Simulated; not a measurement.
**Te2Mo: rattled cells**

Aim: for Te2Mo, compute energies and forces of randomly disturbed cells.

Program: an electronic-structure code. Level of theory: DFT LDA, scalar-relativistic, plane waves, PAW. These are calculated values, not measurements.

### Step 1. The structure to begin with

It takes space group P-6m2 (No. 187, hexagonal). The conventional cell has a = 3.560 Å, b = 3.560 Å, c = 17.524 Å, α = 90.00°, β = 90.00°, γ = 120.00°. Te (site symmetry 3m) is surrounded by 3 Mo at 2.73 Å. Around Mo (site symmetry -6m2) lie 6 Te at 2.73 Å.

As a file:

```
CELL_PARAMETERS angstrom
3.56023 0.00000 0.00000
-1.78012 3.08325 0.00000
0.00000 0.00000 17.52406
ATOMIC_POSITIONS crystal
Te 0.33333 0.66667 0.89786
Te 0.33333 0.66667 0.10214
Mo 0.00000 0.00000 0.00000
```

It goes back to an entry of the Materials Project, which need not be the stable form.

No relaxation comes first: the listed cell is the starting point.

### Step 2. The reference cell

Reference values: F = -18497.9052 eV; pressure -1.79 GPa; largest force 0.422 eV/Å; gap on the mesh 1.04 eV. It was computed beforehand with the settings of the runs below.

### Step 3. Setting up rattled cells

All atoms are moved at random with no net shift, in some cells together with a random strain.

### Step 4. At rms move = 0.377 Å

File input.yaml:

```yaml
crystal:
  lattice:
    - [3.5684149421, -0.0121721911, -0.0578520054]
    - [-1.7947488978, 3.1109631435, 0.0250715692]
    - [-0.284757189, -0.0219071666, 17.567745547]
  atoms:
    - { symbol: Te, position: [0.3485251944, 0.7094168539, 0.8949931235] }
    - { symbol: Te, position: [0.2165303983, 0.5903077852, 0.0869739661] }
    - { symbol: Mo, position: [0.101611074, 0.0336086942, 0.0180329104] }
basis:
  ecutwfc: 420
kpoints:
  mp_grid: { grid: [12, 12, 2] }
hamiltonian:
  xc: lda
scf:
  occupations: { method: gaussian, width: 0.05 }
output:
  forces: true
  stress: true
  eigenvalues: true
  write_density: true
  write_potential: true
  elf: true
  volumetric_format: npy
```

On the command line:

```
dft run input.yaml --threads 2 --pin off --max-ram 5120MiB --backend cpu --events-out ev --progress --plain --runs-dir out
```

What it wrote, cut to the lines that bear on the results:

```text
Warning: RAYON_NUM_THREADS=2 ignored (pool sized by the plan → 2); use --threads N
[...]
Pseudopotentials: kind: paw
Pseudopotential: Te, paw, valence charge 16, recommended cutoff 420 eV (normal), Te.paw
Pseudopotential: Mo, paw, valence charge 14, recommended cutoff 420 eV (normal), Mo.paw
Functional definition: SPW92
[...]
Crystal: 3 atoms, lattice volume = 194.588 Å³
Basis set: ecut = 420 eV, 3741 PW (Γ)
Bands: 28, of which v1, the nominal top of the filled ones, is band 23 counted from 1 (22 counted from 0)
Symmetry: 1 space group operations
Space group: P1 (ITA 1), of the structure as read, at distance tolerance 5.8e-5 Å
k-points: 148 of 288 (time reversal used)
[...]
SCF iter   1: F=—  HF=-18492.940518 eV  |F-HF|=—  |Δ(HF+E_count)|=         —  Δρ=6.86e-3  dr2=2.30e-1  ethr=1.77e-3  ⟨swp⟩=9.4  Hψ=22328  notcnv=0
[...]
SCF iter   7: F=-18492.900222 eV  HF=-18492.900222 eV  |F-HF|=3.60e-8  |Δ(HF+E_count)|=   4.89e-7  Δρ=5.37e-6  dr2=6.60e-8  ethr=2.17e-10  ⟨swp⟩=16.3  Hψ=34898  notcnv=0
[...]
WARN: The output density's exchange-correlation potential varies sharply where the density is thin. Do not read a vacuum level from v_tot or v_xc, or from such a field of the output density. On a cell that repeats whose density bears no net charge and no dipole along the vacuum's axis use [...]
SCF converged after 7 iterations
Free energy (F): -18492.900222 eV
[...]
E sigma→0 (E₀):  -18492.898538 eV
Entropy (-TS):   -0.003370 eV (-1.123 meV/atom)
Fermi energy:    2.262941 eV
[...]
--- Forces (eV/Å), atoms counted from 1 ---
  atom   1  Te     0.63256647     0.11459019     1.03760933
  atom   2  Te     3.75742329     1.35911744    10.26440986
  atom   3  Mo    -4.38994848    -1.47369376   -11.30192737
[...]
--- Stress (GPa, compression-positive) ---
        3.675672     -10.960400       2.575035
      -10.960401      16.067539       1.307987
        2.575036       1.307988       8.341051
  P = ⅓ Tr σ = 9.3614 GPa (93.614 kbar)
--- Band table (eV; the first three rows and the last of 148) ---
[...]
```

Run time: 21 s. Hardware: 2 threads of Intel Xeon 6975P-C (Granite Rapids), shared host; peak memory 0.86 GiB.

Density in a lattice plane of the grid's cell (edges 3.57 and 17.57 Å, at 0.034 of the third edge), which holds Mo.

Ten even steps from '0' (0.00 e/Å³) to '9' (5.91 e/Å³):
```
000000
000000
000000
000000
000000
000000
000000
000000
000000
000000
000000
000000
000000
000000
000000
000000
000000
000000
461000
891001
```
Columns run along the first of these edges and rows up along the second, over one cell in 6 and 20 even steps from the bottom left corner. Atoms in the plane (fractional): Mo at (0.10, 0.02).

ELF in the same plane.

Values, 12 rows by 6 columns:
```
0.18 0.33 0.56 0.51 0.53 0.39
0.04 0.14 0.56 0.72 0.62 0.18
0.00 0.01 0.04 0.07 0.03 0.01
0.00 0.00 0.00 0.00 0.00 0.00
0.00 0.00 0.00 0.00 0.00 0.00
0.00 0.00 0.00 0.00 0.00 0.00
0.00 0.00 0.00 0.00 0.00 0.00
0.00 0.00 0.00 0.00 0.00 0.00
0.00 0.00 0.00 0.00 0.00 0.00
0.06 0.05 0.14 0.18 0.07 0.05
0.21 0.22 0.40 0.50 0.33 0.27
0.73 0.69 0.41 0.21 0.21 0.31
```
Columns run along the first of these edges and rows up along the second, over one cell in 6 and 12 even steps from the bottom left corner. Atoms in the plane (fractional): Mo at (0.10, 0.02).

Both are smooth fields of the valence electrons: close to the nuclei they are not physical.

Outside the cores ELF peaks at 0.83 beside Te, off the lines to its neighbours, 1.5 Å from Te; 0.63 on the Te–Mo line, 1.2 Å from Te; 0.52 in the shell around Te, 1.0 Å from Te.

### Step 5. Point rms move = 0.232 Å

File input.yaml:

```yaml
crystal:
  lattice:
    - [3.560232814, 0.0, 0.0]
    - [-1.780116407, 3.0832520603, 0.0]
    - [0.0, 0.0, 17.52405782]
  atoms:
    - { symbol: Te, position: [0.312021147, 0.6711749057, 0.8926223569] }
    - { symbol: Te, position: [0.266789405, 0.6390927124, 0.0989547803] }
    - { symbol: Mo, position: [0.0878561147, 0.0230657153, 0.0084228628] }
basis:
  ecutwfc: 420
kpoints:
  mp_grid: { grid: [12, 12, 2] }
hamiltonian:
  xc: lda
scf:
  occupations: { method: gaussian, width: 0.05 }
output:
  forces: true
  stress: true
  eigenvalues: true
```

On the command line:

```
dft run input.yaml --threads 2 --pin off --max-ram 5120MiB --backend cpu --events-out ev --progress --plain --runs-dir out
```

What it wrote, cut to the lines that bear on the results:

```text
[...]
SCF converged after 9 iterations
Free energy (F): -18496.227699 eV
[...]
E sigma→0 (E₀):  -18496.227602 eV
Entropy (-TS):   -0.000194 eV (-0.065 meV/atom)
Fermi energy:    2.217441 eV
[...]
--- Forces (eV/Å), atoms counted from 1 ---
  atom   1  Te     1.22622266     0.25299294     1.39783019
  atom   2  Te     3.31325424     0.19271267     3.94937930
  atom   3  Mo    -4.53948902    -0.44570243    -5.34719382
[...]
--- Stress (GPa, compression-positive) ---
       -1.127558      -3.088453       2.305503
       -3.088453       1.212611      -0.172959
        2.305503      -0.172960       2.855881
  P = ⅓ Tr σ = 0.9803 GPa (9.803 kbar)
--- Band table (eV; the first three rows and the last of 148) ---
[...]
```

Wall time 15 s (2 threads of Intel Xeon 6975P-C (Granite Rapids), shared host); peak memory 0.84 GiB.

### Step 6. rms move = 0.213 Å

File input.yaml:

```yaml
crystal:
  lattice:
    - [3.560232814, 0.0, 0.0]
    - [-1.780116407, 3.0832520603, 0.0]
    - [0.0, 0.0, 17.52405782]
  atoms:
    - { symbol: Te, position: [0.2800108727, 0.6314925018, 0.895672264] }
    - { symbol: Te, position: [0.3339378806, 0.6778269334, 0.0919207209] }
    - { symbol: Mo, position: [0.0527179134, 0.0240138981, 0.0124070151] }
basis:
  ecutwfc: 420
kpoints:
  mp_grid: { grid: [12, 12, 2] }
hamiltonian:
  xc: lda
scf:
  occupations: { method: gaussian, width: 0.05 }
output:
  forces: true
  stress: true
  eigenvalues: true
```

On the command line:

```
dft run input.yaml --threads 2 --pin off --max-ram 5120MiB --backend cpu --events-out ev --progress --plain --runs-dir out
```

What it wrote, cut to the lines that bear on the results:

```text
Warning: RAYON_NUM_THREADS=2 ignored (pool sized by the plan → 2); use --threads N
[...]
[... 4 set-up lines as earlier in the session ...]
[...]
Crystal: 3 atoms, lattice volume = 192.363 Å³
Basis set: ecut = 420 eV, 3701 PW (Γ)
Bands: 28, of which v1, the nominal top of the filled ones, is band 23 counted from 1 (22 counted from 0)
[... 2 set-up lines as earlier in the session ...]
k-points: 148 of 288 (time reversal used)
[...]
SCF iter   1: F=—  HF=-18496.279583 eV  |F-HF|=—  |Δ(HF+E_count)|=         —  Δρ=5.10e-3  dr2=1.32e-1  ethr=1.77e-3  ⟨swp⟩=9.6  Hψ=21728  notcnv=0
[...]
SCF iter   9: F=-18496.264053 eV  HF=-18496.264053 eV  |F-HF|=5.33e-8  |Δ(HF+E_count)|=   1.03e-8  Δρ=3.63e-6  dr2=8.64e-8  ethr=2.17e-10  ⟨swp⟩=9.3  Hψ=20955  notcnv=0
[...]
SCF converged after 9 iterations
Free energy (F): -18496.264053 eV
[...]
E sigma→0 (E₀):  -18496.262793 eV
Entropy (-TS):   -0.002520 eV (-0.840 meV/atom)
Fermi energy:    2.149947 eV
[...]
--- Forces (eV/Å), atoms counted from 1 ---
  atom   1  Te     0.76990785     0.56278258     1.32242274
  atom   2  Te     2.43919679     0.32779942     5.58236663
  atom   3  Mo    -3.20910977    -0.89059019    -6.90466082
[...]
--- Stress (GPa, compression-positive) ---
        1.847420      -2.223876       1.519022
       -2.223876       2.959823      -0.578467
        1.519022      -0.578467       4.224865
  P = ⅓ Tr σ = 3.0107 GPa (30.107 kbar)
--- Band table (eV; the first three rows and the last of 148) ---
[...]
```

It took 18 s on 2 threads of Intel Xeon 6975P-C (Granite Rapids), shared host; peak memory 0.86 GiB.

### Step 7. At rms move = 0.052 Å

File input.yaml:

```yaml
crystal:
  lattice:
    - [3.3929934587, 0.1830866187, -0.065108169]
    - [-1.5379390664, 2.886093233, -0.0949809528]
    - [-0.3204732326, -0.7248617125, 15.7322148073]
  atoms:
    - { symbol: Te, position: [0.3473338759, 0.6770562218, 0.9008341123] }
    - { symbol: Te, position: [0.3332908305, 0.6642380908, 0.1009959863] }
    - { symbol: Mo, position: [-0.0139580398, -0.0079609793, -0.0018300986] }
basis:
  ecutwfc: 420
kpoints:
  mp_grid: { grid: [12, 12, 2] }
hamiltonian:
  xc: lda
scf:
  occupations: { method: gaussian, width: 0.05 }
output:
  forces: true
  stress: true
  eigenvalues: true
  write_density: true
  write_potential: true
  elf: true
  volumetric_format: npy
```

On the command line:

```
dft run input.yaml --threads 2 --pin off --max-ram 5120MiB --backend cpu --events-out ev --progress --plain --runs-dir out
```

What it wrote, cut to the lines that bear on the results:

```text
Warning: RAYON_NUM_THREADS=2 ignored (pool sized by the plan → 2); use --threads N
[...]
[... 4 set-up lines as earlier in the session ...]
[...]
Crystal: 3 atoms, lattice volume = 158.127 Å³
Basis set: ecut = 420 eV, 3091 PW (Γ)
Bands: 28, of which v1, the nominal top of the filled ones, is band 23 counted from 1 (22 counted from 0)
[... 1 set-up line as earlier in the session ...]
Space group: P1 (ITA 1), of the structure as read, at distance tolerance 5.4e-5 Å
k-points: 148 of 288 (time reversal used)
[...]
SCF iter   1: F=—  HF=-18496.320717 eV  |F-HF|=—  |Δ(HF+E_count)|=         —  Δρ=5.70e-3  dr2=3.32e-2  ethr=1.77e-3  ⟨swp⟩=9.9  Hψ=22242  notcnv=0
[...]
SCF iter   8: F=-18496.312746 eV  HF=-18496.312746 eV  |F-HF|=1.68e-9  |Δ(HF+E_count)|=   1.33e-7  Δρ=2.71e-6  dr2=2.89e-8  ethr=2.17e-10  ⟨swp⟩=18.1  Hψ=34439  notcnv=0
[...]
WARN: The output density's exchange-correlation potential varies sharply where the density is thin. Do not read a vacuum level from v_tot or v_xc, or from such a field of the output density. On a cell that repeats whose density bears no net charge and no dipole along the vacuum's axis use [...]
SCF converged after 8 iterations
Free energy (F): -18496.312746 eV
[...]
E sigma→0 (E₀):  -18496.312746 eV
Fermi energy:    3.103983 eV
[...]
--- Forces (eV/Å), atoms counted from 1 ---
  atom   1  Te    -0.88958493    -2.68148373    -6.17315267
  atom   2  Te     1.07800217     1.42700233     4.36547948
  atom   3  Mo    -0.18840961     1.25447777     1.80771903
[...]
--- Stress (GPa, compression-positive) ---
       10.662578      -1.554934       3.024713
       -1.554935       8.638843       6.148733
        3.024713       6.148733      16.386113
  P = ⅓ Tr σ = 11.8958 GPa (118.958 kbar)
--- Band table (eV; the first three rows and the last of 148) ---
[...]
```

Run time: 19 s. Hardware: 2 threads of Intel Xeon 6975P-C (Granite Rapids), shared host; peak memory 0.75 GiB.

Density in a lattice plane of the grid's cell (edges 3.40 and 15.75 Å, at 0.664 of the third edge), which holds Te.

Ten even steps from ' ' (0.00 e/Å³) to '@' (16.27 e/Å³):
```
            
  ::@@--    
            
            
            
            
            
            
            
            
            
            
            
            
            
            
            
  ::@@::    
            
            
```
Columns run along the first of these edges and rows up along the second, over one cell in 6 and 20 even steps from the bottom left corner. Atoms in the plane (fractional): Te at (0.35, 0.90), Te at (0.33, 0.10).

ELF in the same plane.

Ten even steps from ' ' (0.00) to '@' (0.88):
```
==++==++++..
++::  ::++--
**##**##**..
==@@@@@@--  
  ++**--    
            
            
            
            
            
            
            
            
            
  --**++..  
--@@@@@@++  
****++**##..
++::..::++--
++++==++++..
::::::::::--
```
Columns run along the first of these edges and rows up along the second, over one cell in 6 and 20 even steps from the bottom left corner. Atoms in the plane (fractional): Te at (0.35, 0.90), Te at (0.33, 0.10).

Both are smooth fields of the valence electrons: close to the nuclei they are not physical.

Maxima of ELF outside the ion cores: 0.89 beside Te, off the lines to its neighbours, 1.4 Å from Te; 0.62 on the Te–Mo line, 1.2 Å from Te.

(Continued in part 2 of 2.)
